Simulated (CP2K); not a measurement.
# AlAu (Pm-3m) in CP2K: reference runs, part 2 of 2

CP2K 2026.2. The steps go on from the part before.

## 3. Single point, PBE (atoms moved at random, drawn with an rms of 0.05 Å)

File alau_scf.inp:

```
&GLOBAL
  PROJECT alau_scf
  RUN_TYPE ENERGY_FORCE
  PRINT_LEVEL LOW
&END GLOBAL
&FORCE_EVAL
  METHOD QS
  STRESS_TENSOR ANALYTICAL
  &DFT
    BASIS_SET_FILE_NAME BASIS_MOLOPT_UZH
    POTENTIAL_FILE_NAME POTENTIAL_UZH
    &MGRID
      CUTOFF 500
      REL_CUTOFF 60
      NGRIDS 5
    &END MGRID
    &QS
      METHOD GPW
      EPS_DEFAULT 1.0E-10
    &END QS
    &KPOINTS
      SCHEME MONKHORST-PACK 8 8 8
      GAMMA_CENTERED T
      SYMMETRY T
      SYMMETRY_BACKEND SPGLIB
    &END KPOINTS
    &SCF
      SCF_GUESS ATOMIC
      EPS_SCF 1.0E-6
      MAX_SCF 100
      ADDED_MOS 13
      CHOLESKY OFF
      EPS_EIGVAL 1.0E-7
      &DIAGONALIZATION ON
        ALGORITHM STANDARD
      &END DIAGONALIZATION
      &MIXING ON
        METHOD BROYDEN_MIXING
        ALPHA 0.4
        BETA 1.5
        NBUFFER 8
      &END MIXING
      &SMEAR ON
        METHOD FERMI_DIRAC
        ELECTRONIC_TEMPERATURE 580.23
      &END SMEAR
    &END SCF
    &XC
      &XC_FUNCTIONAL PBE
      &END XC_FUNCTIONAL
    &END XC
    &PRINT
      &KPOINTS ON
      &END KPOINTS
      &MULLIKEN ON
      &END MULLIKEN
      &MO ON
        ENERGIES T
        OCCUPATION_NUMBERS T
        &EACH
          QS_SCF 0
        &END EACH
        ADD_LAST NUMERIC
      &END MO
      &LOWDIN ON
      &END LOWDIN
      &HIRSHFELD ON
        SHAPE_FUNCTION DENSITY
      &END HIRSHFELD
    &END PRINT
  &END DFT
  &SUBSYS
    &CELL
      ABC 3.2239420000 3.2239420000 3.2239420000
      ALPHA_BETA_GAMMA 90.0000000000 90.0000000000 90.0000000000
      PERIODIC XYZ
    &END CELL
    &COORD
      Au  1.5868468200 1.6023475331 1.5931302830
      Al  -0.0184989792 0.0283029868 0.0316849020
    &END COORD
    &KIND Au
      BASIS_SET TZVP-MOLOPT-PBE-GTH-q11
      POTENTIAL GTH-PBE-q11
    &END KIND
    &KIND Al
      BASIS_SET TZVP-MOLOPT-PBE-GTH-q3
      POTENTIAL GTH-PBE-q3
    &END KIND
    &PRINT
      &ATOMIC_COORDINATES ON
      &END ATOMIC_COORDINATES
      &CELL ON
      &END CELL
    &END PRINT
  &END SUBSYS
  &PRINT
    &FORCES ON
    &END FORCES
    &STRESS_TENSOR ON
    &END STRESS_TENSOR
  &END PRINT
&END FORCE_EVAL
```

Potentials or basis: POTENTIAL_UZH Au GTH-PBE-q11, Al GTH-PBE-q3; TZVP-MOLOPT-PBE-GTH basis.

Started as:

```bash
$ OMP_NUM_THREADS=1 cp2k.psmp -i alau_scf.inp -o alau_scf.out
```

alau_scf.out:

```text

 CP2K| version string:                                       CP2K version 2026.2
 CP2K| Input file name                                              alau_scf.inp

 GLOBAL| Force Environment number                                              1
 GLOBAL| Basis set file name                                    BASIS_MOLOPT_UZH
 GLOBAL| Potential file name                                       POTENTIAL_UZH
 GLOBAL| MM Potential file name                                     MM_POTENTIAL
 GLOBAL| Coordinate file name                                      __STD_INPUT__
 GLOBAL| Method name                                                        CP2K
 GLOBAL| Project name                                                   alau_scf
 GLOBAL| Run type                                                   ENERGY_FORCE
 GLOBAL| FFT library                                                       FFTW3
[... 8 lines left out ...]
 GLOBAL| CPU model name                                                  UNKNOWN

 CELL| Volume [angstrom^3]:                                            33.509015
 CELL| Vector a [angstrom]:       3.224     0.000     0.000   |a| =     3.223942
 CELL| Vector b [angstrom]:       0.000     3.224     0.000   |b| =     3.223942
 CELL| Vector c [angstrom]:       0.000     0.000     3.224   |c| =     3.223942
 CELL| Angle (b,c), alpha [degree]:                                    90.000000
 CELL| Angle (a,c), beta  [degree]:                                    90.000000
 CELL| Angle (a,b), gamma [degree]:                                    90.000000
 CELL| Numerically orthorhombic:                                             YES
 CELL| Periodicity                                                           XYZ

 CELL_REF| Volume [angstrom^3]:                                        33.509015
 CELL_REF| Vector a [angstrom     3.224     0.000     0.000   |a| =     3.223942
 CELL_REF| Vector b [angstrom     0.000     3.224     0.000   |b| =     3.223942
 CELL_REF| Vector c [angstrom     0.000     0.000     3.224   |c| =     3.223942
 CELL_REF| Angle (b,c), alpha [degree]:                                90.000000
 CELL_REF| Angle (a,c), beta  [degree]:                                90.000000
 CELL_REF| Angle (a,b), gamma [degree]:                                90.000000
 CELL_REF| Numerically orthorhombic:                                         YES
 CELL_REF| Periodicity                                                       XYZ

[... 9 lines left out ...]

  Total number of            - Atomic kinds:                                   2
                             - Atoms:                                          2
                             - Shell sets:                                     2
                             - Shells:                                        17
                             - Primitive Cartesian functions:                 10
                             - Cartesian basis functions:                     58
                             - Spherical basis functions:                     51

  Maximum angular momentum of- Orbital basis functions:                        3
                             - Local part of the GTH pseudopotential:          0
                             - Non-local part of the GTH pseudopotential:      4

 MODULE QUICKSTEP: ATOMIC COORDINATES IN ANGSTROM

   Atom Kind Element         X             Y             Z       Z(eff)     Mass
      1    1 Au   79      1.586847      1.602348      1.593130  11.0000 196.9666
      2    2 Al   13     -0.018499      0.028303      0.031685   3.0000  26.9815

 SCF PARAMETERS         Density guess:                                    ATOMIC
[... 9 lines left out ...]
                        --------------------------------------------------------
                        level_shift [a.u.]:                             0.000000
                        added MOs                                        13    0
                        --------------------------------------------------------
                        Mixing method:                            BROYDEN_MIXING
                                                charge density mixing in g-space
[... 76 lines left out ...]
  ------------------------------------------------------------------------------
     1 NoMix/Diag. 0.40E+00     0.74606937       -35.3453451125 -3.53E+01
     2 Broy./Diag. 0.40E+00     0.10028856       -36.7372196636 -1.39E+00
     3 Broy./Diag. 0.40E+00     0.09236851       -35.8453754418  8.92E-01
     4 Broy./Diag. 0.40E+00     0.01258336       -35.2553114318  5.90E-01
     5 Broy./Diag. 0.40E+00     0.00993257       -35.1883128187  6.70E-02
     6 Broy./Diag. 0.40E+00     0.00849614       -35.2247388378 -3.64E-02
     7 Broy./Diag. 0.40E+00     0.00176207       -35.2346903302 -9.95E-03
     8 Broy./Diag. 0.40E+00     0.00046536       -35.2287432405  5.95E-03
     9 Broy./Diag. 0.40E+00     0.00016535       -35.2290740673 -3.31E-04
    10 Broy./Diag. 0.40E+00     0.00004078       -35.2294671567 -3.93E-04
    11 Broy./Diag. 0.40E+00     0.00000255       -35.2295436009 -7.64E-05
    12 Broy./Diag. 0.40E+00     0.00000159       -35.2295493932 -5.79E-06
    13 Broy./Diag. 0.40E+00     0.00000017       -35.2295516850 -2.29E-06

  *** SCF run converged in    13 steps ***

  Electronic density on regular grids:        -14.0000000000       -0.0000000000
  Core density on regular grids:               13.9999999975       -0.0000000025
  Total charge density on r-space grids:       -0.0000000025
  Total charge density g-space grids:          -0.0000000025

  Overlap energy of the core charge distribution:               0.00000000009240
  Self energy of the core charge distribution:                -63.43096980980517
  Core Hamiltonian energy:                                     19.37262483051460
  Hartree energy:                                              14.87940180247303
  Exchange-correlation energy:                                 -6.05032136655317
  Electronic entropic energy:                                  -0.00028714168202
  Fermi energy:                                                 0.35677860585966

  Total energy:                                               -35.22955168497007
  Total energy (extrapolated to T->0):                        -35.22940811412906

 MO| EIGENVALUES AND OCCUPATION NUMBERS FOR K POINT 1
 MO|
 MO|  Index      Eigenvalue [a.u.]        Eigenvalue [eV]             Occupation
 MO|      1               0.080735               2.196914               2.000000
 MO|      2               0.102806               2.797503               2.000000
 MO|      3               0.102854               2.798797               2.000000
 MO|      4               0.186870               5.085004               2.000000
 MO|      5               0.186886               5.085417               2.000000
 MO|      6               0.237268               6.456380               2.000000
[... 354 lines left out ...]
 MO|     19               1.293989              35.211233               0.000000
 MO|     20               1.311837              35.696913               0.000000
 MO| Sum:                                                              14.000000
 MO| E(Fermi):            0.356779 a.u.          9.708440 eV

 [... the levels of further k-points ...]

 !-----------------------------------------------------------------------------!
                     Mulliken Population Analysis

 #  Atom  Element  Kind  Atomic population                           Net charge
       1     Au       1         10.738055                              0.261945
       2     Al       2          3.261945                             -0.261945
 # Total charge                             14.000000                 -0.000000

 !-----------------------------------------------------------------------------!

 !-----------------------------------------------------------------------------!
                           Hirshfeld Charges

  #Atom  Element  Kind  Ref Charge     Population                    Net charge
      1       Au     1      11.000         10.964                         0.036
      2       Al     2       3.000          3.036                        -0.036

  Total Charge                                                           -0.000
 !-----------------------------------------------------------------------------!

 LOWDIN POPULATION ANALYSIS

 #  Atom  Element  Kind  Atomic population                           Net charge
       1     Au       1         11.963516                             -0.963516
       2     Al       2          2.036484                              0.963516
 # Total charge                             14.000000                 -0.000000

 ENERGY| Total FORCE_EVAL ( QS ) energy [hartree]            -35.229551728306667

 FORCES| Atomic forces [hartree/bohr]
 FORCES|   Atom     x               y               z               |f|
 FORCES|      1  2.41603668E-04  1.35555695E-03  1.78318699E-03   2.25292318E-03
 FORCES|      2 -2.40402468E-04 -1.35445156E-03 -1.78170814E-03   2.25095897E-03
 FORCES| Sum     1.20119919E-06  1.10539265E-06  1.47885369E-06
 FORCES| Total atomic force                                       2.20267579E-06

 STRESS| Analytical stress tensor [bar]
 STRESS|                        x                   y                   z
 STRESS|      x        1.65363662457E+04   1.64160123794E+02   2.23163486911E+02
 STRESS|      y        1.64160123794E+02   1.60450827891E+04   1.30076575745E+03
 STRESS|      z        2.23163486911E+02   1.30076575745E+03   1.56586168189E+04
 STRESS| 1/3 Trace                                             1.60800219512E+04
 STRESS| Determinant                                           4.12555440768E+12

 STRESS| Eigenvectors and eigenvalues of the analytical stress tensor [bar]
 STRESS|                        1                   2                   3
 STRESS| Eigenvalues   1.45348756180E+04   1.64382755269E+04   1.72669147088E+04
 STRESS|      x          -0.031287453649     -0.937228286970      0.347309996036
 STRESS|      y          -0.650338169260      0.282955538657      0.704979736409
 STRESS|      z           0.759000237713      0.203811926162      0.618368286627
```

Hardware: 1 thread of Arm Neoverse V2, shared host.

What came out:

- Free energy: -958.6449 eV
- Pressure: 1.6 GPa
- Largest force: 0.116 eV/Å
- Band gap on the k mesh: none (metal or under the smearing width)
- Mulliken charges: Au +0.26; Al -0.26 e
- Hirshfeld charges: Au +0.04; Al -0.04 e

Forces on the atoms (eV/Å):
```
Au   0.012  0.070  0.092
Al  -0.012 -0.070 -0.092
```

Caveat: Mulliken charges move with the basis; the basis of atomic orbitals isn't converged, which shifts pressures, moduli and gaps. The run has no spin-orbit coupling, so splittings on Au are missing.
